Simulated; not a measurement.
# MnS (F-43m): energies of magnetic orders, part 2 of 3

Aim: at the geometry relaxed with parallel moments, start MnS (F-43m) in several magnetic orders and compare their energies.

DFT PBE+U (U_eff = 3.9 eV on Mn 3d), scalar-relativistic, plane waves, PAW. Earlier steps stand in the parts before.

## Step 4: Coarse mesh, to find the state of the open shells

File input.yaml:

```yaml
crystal:
  lattice:
    - [-2.8731258386, -2.8731258386, 5.7462516772]
    - [-5.7462516772, -2.8731258386, 2.8731258386]
    - [-2.8731258386, -5.7462516772, 2.8731258386]
  atoms:
    - { symbol: Mn, position: [0.0, 0.0, 0.0], spin: 5.0 }
    - { symbol: S, position: [0.625, -0.375, -0.375] }
    - { symbol: Mn, position: [0.5, 0.5, 0.5], spin: -5.0 }
    - { symbol: S, position: [1.125, 0.125, 0.125] }
basis:
  ecutwfc: 420
  ecutrho_ratio: 4
kpoints:
  mp_grid: { grid: [4, 4, 4] }
hamiltonian:
  xc: pbe
  hubbard: { sites: [{ species: Mn, l: d, u_eff: 3.9 }] }
scf:
  occupations: { method: gaussian, width: 0.05 }
output:
  forces: true
  stress: true
  eigenvalues: true
  populations: true
  hubbard: { sites: [{ species: Mn, l: d }] }
magnetization:
  spin_polarized: true
```

The run is started by

```bash
$ dft run input.yaml --threads 4 --pin off --max-ram 10240MiB --backend cpu --events-out ev --progress --plain --runs-dir out
```

The log of the run:

```text
Warning: RAYON_NUM_THREADS=4 ignored (pool sized by the plan → 4); use --threads N
basis.fft_grid_basis auto: the FFT boxes are laid along the combinations [[1, 0, -1], [0, 1, -1], [0, 0, 1]] of the cell's own vectors, 4.063, 4.063 and 7.038 Å long. The dense box has 30×30×48 points. Along the cell's own vectors, as sized, it would have 48×48×48, 2.56 times as many. Of the 6 symmetry operations that the crystal satisfies within crystal.symmetry.tolerance (time reversal apart; of a slab, those that keep its plane) the dense box along the cell's own vectors carries 6, and the one as laid loses 4 of those. basis.fft_grid_basis: typed keeps the cell's own vectors: state it where this run's energies or levels are differenced outside the engine with another run's, or held beside a run that keeps those vectors.
Mn: projections on atomic orbitals take those of the free atom [Ne] 3s2 3p6 3d5 4s2, of charge +0.00 (hamiltonian.pseudopotentials.projection_atoms); the dataset's partial waves leave at most 9.0e-7 of an orbital's norm unspanned inside its sphere
S: projections on atomic orbitals take those of the free atom [Ne] 3s2 3p4, of charge +0.00 (hamiltonian.pseudopotentials.projection_atoms); the dataset's partial waves leave at most 1.6e-7 of an orbital's norm unspanned inside its sphere
Engine: dft, aarch64-unknown-linux-gnu
Pseudopotentials: kind: paw
Pseudopotential: Mn, paw, valence charge 15, recommended cutoff 420 eV (normal), Mn.paw
Pseudopotential: S, paw, valence charge 6, recommended cutoff 420 eV (normal), S.paw
Functional definition: PBE
  parameter kappa = 0.804
  parameter beta = 0.06672455060314922
  exchange = pbe_x(kappa = kappa, mu = beta*pi^2/3)
  correlation = pbe_c(beta = beta)
Crystal: 4 atoms, lattice volume = 94.869 Å³
Basis set: ecut = 420 eV, 1853 PW (Γ), FFT grids on a1−a3, a2−a3, a3, exchange–correlation on 60×60×96 points (8 copies of the dense FFT grid, shifted against one another)
Bands: 32, of which v1, the nominal top of the filled ones, is band 21 counted from 1 (20 counted from 0)
Symmetry: 6 space group operations
Space group: R3m (ITA 160), of the structure as read, at distance tolerance 4.6e-5 Å
Magnetic group: BNS 160.68 (UNI 1298), of the structure as read, at distance tolerance 4.6e-5 Å
k-points: 13 of 64 (time reversal used)
Non-local potential: Mn, projectors of the file, l = 0: 3, l = 1: 2, l = 2: 3, l = 3: 1
Non-local potential: S, projectors of the file, l = 0: 2, l = 1: 2, l = 2: 2
PAW form: soft (Blöchl's): semilocal exchange-correlation on the pseudo side does not see the compensation charge
PAW one-centre angular grid: Mn, 590 points (default); XC on 64 Gauss nodes
PAW one-centre angular grid: S, 110 points (default); XC on 64 Gauss nodes
Initial density: superposition of atomic densities (chi_scale 0.1, normalization cell, long waves kept (reshape's long-wave potential 0.00 eV rms))
Starting moments: Σ|m| = 10 μB on 2 of 4 sites
Starting magnetic order: antiferromagnet; a translation exchanges its spin sublattices: spin-degenerate at every k-point
Initial wavefunctions: pseudopotential atomic-orbital guess
Functional: x = pbe(κ = 0.804, μ = 0.2195149727645171), c = pbe(β = 0.06672455060314922)
SCF iter   1: F=—  HF=-9602.594378 eV  |F-HF|=—  |Δ(HF+E_count)|=         —  Δρ=3.74e-2 (↑3.74e-2 ↓3.74e-2)  dr2=4.06e0  dr2_m=1.28e-1  M=0.000 μB ∫|m|=9.631 μB  β_m=1.00  ethr=3.10e-3  ⟨swp⟩=6.1  Hψ=1725  notcnv=0
preconditioner: auto → Resta (q_TF=auto, 2.382 Å⁻¹)  ε∞=5.0  [insulator: Δε(μ)=2.210 eV  Ē_g=9.778 eV  σ=0.050 eV  W_gap=1.00  n_scr=22 (ndim 8)  ℏωp=19.4 eV  f_vac=0.002  D(μ)=0.00/eV (n_scr^D=0)  ε∞_Penn≈5.0]
spin=Collinear: Resta preconditioning applied to the charge; magnetization (m = ρ↑ − ρ↓) channel mixes plain (no charge-response kernel on spin).
SCF iter   2: F=—  HF=-9602.666192 eV  |F-HF|=—  |Δ(HF+E_count)|=   7.18e-2  Δρ=1.58e-2 (↑1.58e-2 ↓1.58e-2)  dr2=9.51e-1  dr2_m=1.88e-2  M=0.000 μB ∫|m|=9.701 μB  β_m=1.00  ethr=3.10e-3  ⟨swp⟩=2.8  Hψ=828  notcnv=0  defer=62
SCF iter   3: F=—  HF=-9602.519434 eV  |F-HF|=—  |Δ(HF+E_count)|=   1.47e-1  Δρ=6.90e-3 (↑6.90e-3 ↓6.90e-3)  dr2=1.92e-1  dr2_m=5.82e-3  M=0.000 μB ∫|m|=9.754 μB  β_m=1.00  ethr=2.26e-3  ⟨swp⟩=2.2  Hψ=747  notcnv=0  defer=57
SCF iter   4: F=—  HF=-9602.523829 eV  |F-HF|=—  |Δ(HF+E_count)|=   4.39e-3  Δρ=2.61e-3 (↑2.61e-3 ↓2.61e-3)  dr2=1.48e-2  dr2_m=1.23e-3  M=0.000 μB ∫|m|=9.787 μB  β_m=1.00  ethr=4.58e-4  ⟨swp⟩=2.2  Hψ=599  notcnv=0  defer=57
SCF iter   5: F=—  HF=-9602.538244 eV  |F-HF|=—  |Δ(HF+E_count)|=   1.44e-2  Δρ=1.33e-3 (↑1.33e-3 ↓1.33e-3)  dr2=4.74e-3  dr2_m=8.75e-5  M=0.000 μB ∫|m|=9.793 μB  β_m=1.00  ethr=3.52e-5  ⟨swp⟩=2.0  Hψ=653  notcnv=0  defer=57
SCF iter   6: F=—  HF=-9602.542861 eV  |F-HF|=—  |Δ(HF+E_count)|=   4.62e-3  Δρ=5.07e-4 (↑5.07e-4 ↓5.07e-4)  dr2=4.65e-4  dr2_m=1.55e-5  M=0.000 μB ∫|m|=9.793 μB  β_m=1.00  ethr=1.13e-5  ⟨swp⟩=2.0  Hψ=599  notcnv=0  defer=57
SCF iter   7: F=—  HF=-9602.543816 eV  |F-HF|=—  |Δ(HF+E_count)|=   9.55e-4  Δρ=3.19e-4 (↑3.19e-4 ↓3.19e-4)  dr2=1.38e-4  dr2_m=3.79e-5  M=0.000 μB ∫|m|=9.791 μB  β_m=0.30  ethr=1.11e-6  ⟨swp⟩=2.0  Hψ=623  notcnv=0  defer=57
Mixer restart at iter 7: flushing history
spin-set hold released at iteration 7 (site moments contracting): the magnetisation degrees of freedom join the quasi-Newton model from the next iteration; the mixer history was flushed
SCF iter   8: F=—  HF=-9602.544009 eV  |F-HF|=—  |Δ(HF+E_count)|=   1.93e-4  Δρ=3.16e-4 (↑3.16e-4 ↓3.16e-4)  dr2=9.47e-5  dr2_m=5.38e-5  M=0.000 μB ∫|m|=9.789 μB  β_m=0.65  ethr=3.29e-7  ⟨swp⟩=2.0  Hψ=604  notcnv=0  defer=57
SCF iter   9: F=—  HF=-9602.544662 eV  |F-HF|=—  |Δ(HF+E_count)|=   6.54e-4  Δρ=2.19e-4 (↑2.19e-4 ↓2.19e-4)  dr2=1.71e-5  dr2_m=3.59e-5  M=0.000 μB ∫|m|=9.783 μB  β_m=0.79  ethr=2.25e-7  ⟨swp⟩=2.0  Hψ=698  notcnv=0  defer=57
SCF iter  10: F=—  HF=-9602.544684 eV  |F-HF|=—  |Δ(HF+E_count)|=   2.15e-5  Δρ=7.00e-5 (↑7.00e-5 ↓7.00e-5)  dr2=1.69e-5  dr2_m=1.61e-7  M=0.000 μB ∫|m|=9.783 μB  β_m=0.74  ethr=4.06e-8  ⟨swp⟩=2.0  Hψ=631  notcnv=0  defer=57
SCF iter  11: F=—  HF=-9602.544684 eV  |F-HF|=—  |Δ(HF+E_count)|=   9.21e-8  Δρ=2.55e-5 (↑2.55e-5 ↓2.55e-5)  dr2=1.53e-6  dr2_m=1.87e-7  M=0.000 μB ∫|m|=9.783 μB  β_m=0.87  ethr=4.03e-8  ⟨swp⟩=2.0  Hψ=606  notcnv=0  defer=57
SCF iter  12: F=—  HF=-9602.544686 eV  |F-HF|=—  |Δ(HF+E_count)|=   2.28e-6  Δρ=6.17e-6 (↑6.17e-6 ↓6.17e-6)  dr2=2.51e-7  dr2_m=3.83e-10  M=0.000 μB ∫|m|=9.783 μB  β_m=0.93  ethr=3.65e-9  ⟨swp⟩=2.0  Hψ=505  notcnv=0  defer=57
SCF iter  13: F=-9602.544687 eV  HF=-9602.544687 eV  |F-HF|=7.26e-9  |Δ(HF+E_count)|=   6.31e-7  Δρ=1.60e-6 (↑1.60e-6 ↓1.60e-6)  dr2=1.05e-8  dr2_m=1.08e-10  M=0.000 μB ∫|m|=9.783 μB  ethr=2.38e-10  ⟨swp⟩=9.8  Hψ=2162  notcnv=0
SCF 1 converged in 13 iterations: F = -9602.544687 eV  dr2 = 1.05e-8
SCF converged after 13 iterations
Magnetization: 0.0000 μB (21.0000 up, 21.0000 down)
Absolute magnetization: 9.7831 μB (∫|ρ↑−ρ↓|, with the PAW one-centre terms)
Spin contamination: 4.9751 ħ² per cell (⟨S²⟩ above its minimum at these occupations)
Per-site moments (μB) at R_I (Å): [(4.377166171201356, 1.0263824853550412), (0.018577151060248282, 1.0263824853550412), (-4.377166171201356, 1.0263824853550412), (-0.018577151060248376, 1.0263824853550412)]
Free energy (F): -9602.544687 eV
Harris-Foulkes:  -9602.544687 eV  (|F-HF|=7.26e-9)
Internal energy: -9602.544687 eV  (E = F + TS)
E sigma→0 (E₀):  -9602.544687 eV
Fermi energy:    6.657018 eV
--- Per-component energies (eV) ---
  E_band       = -771.611517
  E_kinetic    = 805.382996
  E_local      = -5725.337041  (includes V_loc(G=0)·N_el)
  E_nonlocal   = 560.906860
  E_hartree    = 2343.248392
  E_xc         = -414.284545
  E_vxc        = -455.883741  (∫ρ·V_xc dr)
  E_hubbard    = 1.086432  (on-site DFT+U / exact-exchange correction)
  E_vhub       = -18.269134  (the Hubbard potential's part of the band-sum identity)
  E_paw        = -3813.115726  (= ΣΔE_a)
  E_vpaw       = -624.900587  (= ΣTr[D̂ρ^β])
  E_aug_tail   = -0.000016  (compensation charges beyond the density's cutoff)
  E_ewald      = -3360.432039
  E_smearing   = -0.000000  (= −TS)
  E_closure    = 0.000000  (closes the sum)
  Σ components = -9602.544687   (vs F -9602.544687, Δ=0.00e0)
--- Forces (eV/Å), atoms counted from 1 ---
  atom   1  Mn    -0.04758602    -0.04758602     0.04758602
  atom   2  S      0.04758522     0.04758522    -0.04758522
  atom   3  Mn    -0.04758602    -0.04758602     0.04758602
  atom   4  S      0.04758522     0.04758522    -0.04758522
  max |Σ_I F_I| component: 1.61e-6 eV/Å
--- Stress (GPa, compression-positive) ---
       -1.051079      -0.463979       0.463979
       -0.463979      -1.051079       0.463979
        0.463979       0.463979      -1.051079
  P = ⅓ Tr σ = -1.0511 GPa (-10.511 kbar)
--- Band table (eV; the first three rows and the last of 26) ---
  k-point 0 ↑: bands = ["-75.8188", "-70.8966", "-44.5561", "-44.5561", "-44.5484", "-39.7275", "-39.7216", "-39.7216", "-6.6737", "-6.1168", "0.4814", "0.4814", "0.8205", "1.1627", "1.1627", "1.5886", "3.9666", "3.9666", "5.0035", "5.6053", "5.6053", "7.7078", "9.1828", "9.1828", "9.5015", "10.1995", "10.1995", "10.3182", "12.5891", "12.5891", "12.7133", "13.4603"]
  k-point 1 ↑: bands = ["-75.8188", "-70.8965", "-44.5569", "-44.5563", "-44.5483", "-39.7274", "-39.7228", "-39.7219", "-6.4288", "-6.0165", "0.4999", "0.6393", "0.8880", "1.0641", "1.1757", "2.0908", "3.1047", "3.8650", "3.8692", "4.7111", "5.0521", "8.8460", "9.1627", "9.2278", "9.6123", "9.8233", "9.9049", "11.2778", "11.9254", "12.4732", "13.3853", "13.5299"]
  k-point 2 ↑: bands = ["-75.8188", "-70.8965", "-44.5577", "-44.5565", "-44.5482", "-39.7272", "-39.7240", "-39.7222", "-6.1049", "-5.9692", "0.5478", "0.7634", "0.9968", "1.2340", "1.2693", "1.9636", "2.5541", "3.3401", "3.7242", "3.9372", "4.5634", "8.6806", "9.0194", "9.2175", "9.4030", "9.5313", "10.3121", "11.3259", "12.0319", "12.6620", "13.7985", "13.8858"]
  k-point 12 ↓: bands = ["-75.8188", "-70.8966", "-44.5561", "-44.5561", "-44.5484", "-39.7275", "-39.7216", "-39.7216", "-6.4580", "-6.3584", "0.4812", "0.4812", "0.5209", "1.1683", "1.1683", "2.4153", "3.9510", "3.9510", "4.1094", "5.5964", "5.5964", "8.9366", "9.2087", "9.2087", "9.3705", "9.9338", "10.1505", "10.1505", "12.5094", "12.7285", "12.8177", "12.8177"]
Occupation matrices written to <dir>
--- Löwdin populations: 4 sites ---
  site symbol       q [e]    m [muB]
     0     Mn     13.8407     4.7499
     1      S      7.0153     0.0650
     2     Mn     13.8407    -4.7499
     3      S      7.0153    -0.0650
  spilling = 0.006858 (of n_electrons = 42.000000)
--- Occupation matrices: 2 shells (run DFT+U table (all-electron-ortho-atomic); ε = 4.30e-4) ---
  Mn0 d_3D: site group Td (-43m); on the run's cell C3v (3m)
  Mn0 d_3D up     Tr n = 4.9727  λ = 0.992 0.994 0.994 0.997 0.997  [xz 0.33 (T2 1.00) T2(1.00)/A1(1.00) | 2× xz 0.33 (T2 1.00) T2(1.00)/E(1.00) | 2× z2 0.50 (E 1.00) E(1.00)/E(1.00)]
  Mn0 d_3D dn     Tr n = 0.2688  λ = 0.025 0.025 0.071 0.071 0.078  [2× z2 0.50 (E 1.00) E(1.00)/E(1.00) | 2× xz 0.33 (T2 1.00) T2(1.00)/E(1.00) | xz 0.33 (T2 1.00) T2(1.00)/A1(1.00)]
  Mn2 d_3D: site group Td (-43m); on the run's cell C3v (3m)
  Mn2 d_3D up     Tr n = 0.2688  λ = 0.025 0.025 0.071 0.071 0.078  [2× z2 0.50 (E 1.00) E(1.00)/E(1.00) | 2× xz 0.33 (T2 1.00) T2(1.00)/E(1.00) | xz 0.33 (T2 1.00) T2(1.00)/A1(1.00)]
  Mn2 d_3D dn     Tr n = 4.9727  λ = 0.992 0.994 0.994 0.997 0.997  [xz 0.33 (T2 1.00) T2(1.00)/A1(1.00) | 2× xz 0.33 (T2 1.00) T2(1.00)/E(1.00) | 2× z2 0.50 (E 1.00) E(1.00)/E(1.00)]
  Tr n, λ and their labels are of the run-group-symmetrised matrices; stabiliser: 12 of 24 elements of G0×{1,Θ} (closed), max defect 2.7e-15 at τ = 9.1e-5
```

It took 2.5 s on 4 threads of Arm Neoverse V2, shared host; peak memory 0.41 GiB.

Result: volume 23.717 Å³/atom, pressure -1.05 GPa, mesh gap 2.10 eV, moments in the atoms' spheres Mn 4.38, -4.38 μB.

## Step 5: Antiferromagnetic, propagation vector (1/2, 1/2, 1/2)

Changes to input.yaml since step 4:

```diff
@@ -14,3 +14,3 @@
 kpoints:
-  mp_grid: { grid: [4, 4, 4] }
+  mp_grid: { grid: [8, 8, 8] }
 hamiltonian:
@@ -20,2 +20,3 @@
   occupations: { method: gaussian, width: 0.05 }
+  lower_state_search: "off"
 output:
@@ -28 +29,7 @@
   spin_polarized: true
+checkpoint:
+  read: start.run
+  write: ck
+  compress: false
+  write_wavefunctions: false
+  write_every: 100000
```

start.run holds the state that an earlier run reached from these same starting moments.

The run is started by

```bash
$ dft run input.yaml --threads 4 --pin off --max-ram 10240MiB --backend cpu --events-out ev --progress --plain --runs-dir out
```

The log of the run:

```text
Warning: RAYON_NUM_THREADS=4 ignored (pool sized by the plan → 4); use --threads N
basis.fft_grid_basis auto: the FFT boxes are laid along the combinations [[1, 0, -1], [0, 1, -1], [0, 0, 1]] of the cell's own vectors, 4.063, 4.063 and 7.038 Å long. The dense box has 30×30×48 points. Along the cell's own vectors, as sized, it would have 48×48×48, 2.56 times as many. Of the 6 symmetry operations that the crystal satisfies within crystal.symmetry.tolerance (time reversal apart; of a slab, those that keep its plane) the dense box along the cell's own vectors carries 6, and the one as laid loses 4 of those. basis.fft_grid_basis: typed keeps the cell's own vectors: state it where this run's energies or levels are differenced outside the engine with another run's, or held beside a run that keeps those vectors.
Mn: projections on atomic orbitals take those of the free atom [Ne] 3s2 3p6 3d5 4s2, of charge +0.00 (hamiltonian.pseudopotentials.projection_atoms); the dataset's partial waves leave at most 9.0e-7 of an orbital's norm unspanned inside its sphere
S: projections on atomic orbitals take those of the free atom [Ne] 3s2 3p4, of charge +0.00 (hamiltonian.pseudopotentials.projection_atoms); the dataset's partial waves leave at most 1.6e-7 of an orbital's norm unspanned inside its sphere
[... 9 set-up lines as earlier in the session ...]
Crystal: 4 atoms, lattice volume = 94.869 Å³
Basis set: ecut = 420 eV, 1853 PW (Γ), FFT grids on a1−a3, a2−a3, a3, exchange–correlation on 60×60×96 points (8 copies of the dense FFT grid, shifted against one another)
Bands: 32, of which v1, the nominal top of the filled ones, is band 21 counted from 1 (20 counted from 0)
[... 2 set-up lines as earlier in the session ...]
Magnetic group: BNS 160.68 (UNI 1298), of the structure as read, at distance tolerance 4.6e-5 Å
k-points: 65 of 512 (time reversal used)
[... 6 set-up lines as earlier in the session ...]
Stability of the state it starts from, as read at its close in the collinear treatment: not read negative (Ritz values of 1 − χ₀K, real part plus size of imaginary part, from 0.92 to 0.95, by its mixing steps under the symmetry group of the SCF that read it); its run was given moments
Starting moments: Σ|m| = 10 μB on 2 of 4 sites; this step starts from the density that it was given
[... 2 set-up lines as earlier in the session ...]
the translation (0.5, 0.5, 0.5) carries every atom to within crystal.symmetry.tolerance of an atom of its element with the starting moment reversed, but both spin channels are solved: the run starts from a saved state that isn't shown to keep it, or this solve from the single point that its walk made first
iter 1 solved again at ethr=2.12e-7 eV; its pass at ethr=3.10e-3 eV (dr2=8.90e-5 eV) is discarded
SCF iter   1: F=—  HF=-9602.560562 eV  |F-HF|=—  |Δ(HF+E_count)|=         —  Δρ=1.63e-4 (↑1.63e-4 ↓1.63e-4)  dr2=8.12e-5  dr2_m=9.64e-6  M=0.000 μB ∫|m|=9.788 μB  β_m=0.30  ethr=2.12e-7  ⟨swp⟩=3.0  Hψ=27028  notcnv=0
preconditioner: auto → Resta (q_TF=auto, 2.382 Å⁻¹)  ε∞=5.0  [insulator: Δε(μ)=2.103 eV  Ē_g=9.767 eV  σ=0.050 eV  W_gap=1.00  n_scr=22 (ndim 8)  ℏωp=19.4 eV  f_vac=0.060  D(μ)=0.00/eV (n_scr^D=0)  ε∞_Penn≈5.0]
spin=Collinear: Resta preconditioning applied to the charge; magnetization (m = ρ↑ − ρ↓) channel mixes plain (no charge-response kernel on spin).
SCF iter   2: F=—  HF=-9602.560558 eV  |F-HF|=—  |Δ(HF+E_count)|=   3.50e-6  Δρ=1.18e-4 (↑1.18e-4 ↓1.18e-4)  dr2=3.76e-5  dr2_m=5.73e-6  M=0.000 μB ∫|m|=9.788 μB  β_m=0.63  ethr=1.93e-7  ⟨swp⟩=1.0  Hψ=4160  notcnv=0
SCF iter   3: F=—  HF=-9602.560564 eV  |F-HF|=—  |Δ(HF+E_count)|=   5.65e-6  Δρ=2.49e-5 (↑2.49e-5 ↓2.48e-5)  dr2=1.58e-6  dr2_m=2.85e-7  M=0.000 μB ∫|m|=9.789 μB  β_m=0.82  ethr=8.94e-8  ⟨swp⟩=2.0  Hψ=5745  notcnv=0
SCF iter   4: F=—  HF=-9602.560565 eV  |F-HF|=—  |Δ(HF+E_count)|=   1.47e-6  Δρ=8.44e-6 (↑8.44e-6 ↓8.41e-6)  dr2=2.56e-7  dr2_m=1.03e-8  M=0.000 μB ∫|m|=9.789 μB  β_m=0.77  ethr=3.76e-9  ⟨swp⟩=2.0  Hψ=5850  notcnv=0
SCF iter   5: F=-9602.560565 eV  HF=-9602.560565 eV  |F-HF|=4.60e-8  |Δ(HF+E_count)|=   8.20e-8  Δρ=4.74e-6 (↑4.74e-6 ↓4.71e-6)  dr2=5.74e-8  dr2_m=2.80e-9  M=0.000 μB ∫|m|=9.789 μB  ethr=2.38e-10  ⟨swp⟩=5.1  Hψ=17475  notcnv=0
SCF 1 converged in 5 iterations: F = -9602.560565 eV  dr2 = 5.74e-8
SCF converged after 5 iterations
Magnetization: 0.0000 μB (21.0000 up, 21.0000 down)
Absolute magnetization: 9.7895 μB (∫|ρ↑−ρ↓|, with the PAW one-centre terms)
Spin contamination: 4.9761 ħ² per cell (⟨S²⟩ above its minimum at these occupations)
Per-site moments (μB) at R_I (Å): [(4.378122669084368, 1.0263824853550412), (0.015407548745746688, 1.0263824853550412), (-4.37812261952878, 1.0263824853550412), (-0.015407511623072532, 1.0263824853550412)]
Free energy (F): -9602.560565 eV
Harris-Foulkes:  -9602.560565 eV  (|F-HF|=4.60e-8)
Internal energy: -9602.560565 eV  (E = F + TS)
E sigma→0 (E₀):  -9602.560565 eV
Fermi energy:    6.653624 eV
--- Per-component energies (eV) ---
  E_band       = -771.803553
  E_kinetic    = 805.250951
  E_local      = -5725.064129  (includes V_loc(G=0)·N_el)
  E_nonlocal   = 560.901233
  E_hartree    = 2343.044445
  E_xc         = -414.263779
  E_vxc        = -455.857548  (∫ρ·V_xc dr)
  E_hubbard    = 1.084599  (on-site DFT+U / exact-exchange correction)
  E_vhub       = -18.269018  (the Hubbard potential's part of the band-sum identity)
  E_paw        = -3813.081830  (= ΣΔE_a)
  E_vpaw       = -624.844268  (= ΣTr[D̂ρ^β])
  E_aug_tail   = -0.000016  (compensation charges beyond the density's cutoff)
  E_ewald      = -3360.432039
  E_smearing   = -0.000000  (= −TS)
  E_closure    = -0.000000  (closes the sum)
  Σ components = -9602.560565   (vs F -9602.560565, Δ=0.00e0)
--- Forces (eV/Å), atoms counted from 1 ---
  atom   1  Mn    -0.04327626    -0.04327626     0.04327626
  atom   2  S      0.04330393     0.04330393    -0.04330393
  atom   3  Mn    -0.04327599    -0.04327599     0.04327599
  atom   4  S      0.04330401     0.04330401    -0.04330401
  max |Σ_I F_I| component: 5.57e-5 eV/Å
--- Stress (GPa, compression-positive) ---
       -1.087349      -0.423989       0.423989
       -0.423989      -1.087349       0.423989
        0.423989       0.423989      -1.087349
  P = ⅓ Tr σ = -1.0873 GPa (-10.873 kbar)
--- Band table (eV; the first three rows and the last of 130) ---
  k-point 0 ↑: bands = ["-75.8232", "-70.9002", "-44.5606", "-44.5606", "-44.5520", "-39.7303", "-39.7253", "-39.7253", "-6.6793", "-6.1233", "0.4781", "0.4781", "0.8170", "1.1590", "1.1590", "1.5850", "3.9600", "3.9600", "4.9990", "5.6018", "5.6018", "7.7039", "9.1810", "9.1810", "9.4990", "10.1966", "10.1966", "10.3156", "12.5862", "12.5862", "12.7111", "13.4581"]
[... 3 lines left out ...]
Occupation matrices written to <dir>
--- Löwdin populations: 4 sites ---
  site symbol       q [e]    m [muB]
     0     Mn     13.8411     4.7516
     1      S      7.0139     0.0616
     2     Mn     13.8411    -4.7516
     3      S      7.0139    -0.0616
  spilling = 0.006907 (of n_electrons = 42.000000)
--- Occupation matrices: 2 shells (run DFT+U table (all-electron-ortho-atomic); ε = 2.00e-2, under-converged) ---
  Mn0 d_3D: site group Td (-43m); on the run's cell C3v (3m)
  Mn0 d_3D up     Tr n = 4.9725  λ = 0.992 0.993 0.993 0.997 0.997  [5× z2 0.20 (T2 0.60) T2(0.60)/E(0.80)]
  Mn0 d_3D dn     Tr n = 0.2681  λ = 0.024 0.024 0.070 0.070 0.079  [2× z2 0.50 (E 1.00) E(1.00)/E(1.00) | 3× xz 0.33 (T2 1.00) T2(1.00)/E(0.67)]
  Mn2 d_3D: site group Td (-43m); on the run's cell C3v (3m)
  Mn2 d_3D up     Tr n = 0.2681  λ = 0.024 0.024 0.070 0.070 0.079  [2× z2 0.50 (E 1.00) E(1.00)/E(1.00) | 3× xz 0.33 (T2 1.00) T2(1.00)/E(0.67)]
  Mn2 d_3D dn     Tr n = 4.9725  λ = 0.992 0.993 0.993 0.997 0.997  [5× z2 0.20 (T2 0.60) T2(0.60)/E(0.80)]
  Tr n, λ and their labels are of the run-group-symmetrised matrices; stabiliser: 12 of 24 elements of G0×{1,Θ} (closed), max defect 4.9e-8 at τ = 6.6e-3
```

Run time: 9.3 s. Hardware: 4 threads of Arm Neoverse V2, shared host; peak memory 0.64 GiB.

Read off: volume 23.717 Å³/atom, pressure -1.09 GPa, mesh gap 2.10 eV, moments in the atoms' spheres Mn 4.38, -4.38 μB.

In this order, neighbours among magnetic atoms: 6 of 12 parallel, 0 of 6 parallel (shell by shell, nearest first).

## Step 6: Comparison

Orders of one name are numbered as they were run above.

```
                                                order  above the lowest (meV/atom)  largest moment (μB)  pressure (GPa)  gap on the mesh (eV)  order kept
                                        ferromagnetic                         34.6                 4.42             0.0                  1.19         yes
      antiferromagnetic, propagation vector (1, 0, 0)                          0.0                 4.37            -1.4                  2.57         yes
antiferromagnetic, propagation vector (1/2, 1/2, 1/2)                          7.9                 4.38            -1.1                  2.10         yes
```

The first row is the run of the earlier session that started with parallel moments (-2400.6134 eV/atom).

The work goes on in this order: antiferromagnetic, propagation vector (1, 0, 0), the lowest.

(Continued in part 3 of 3.)
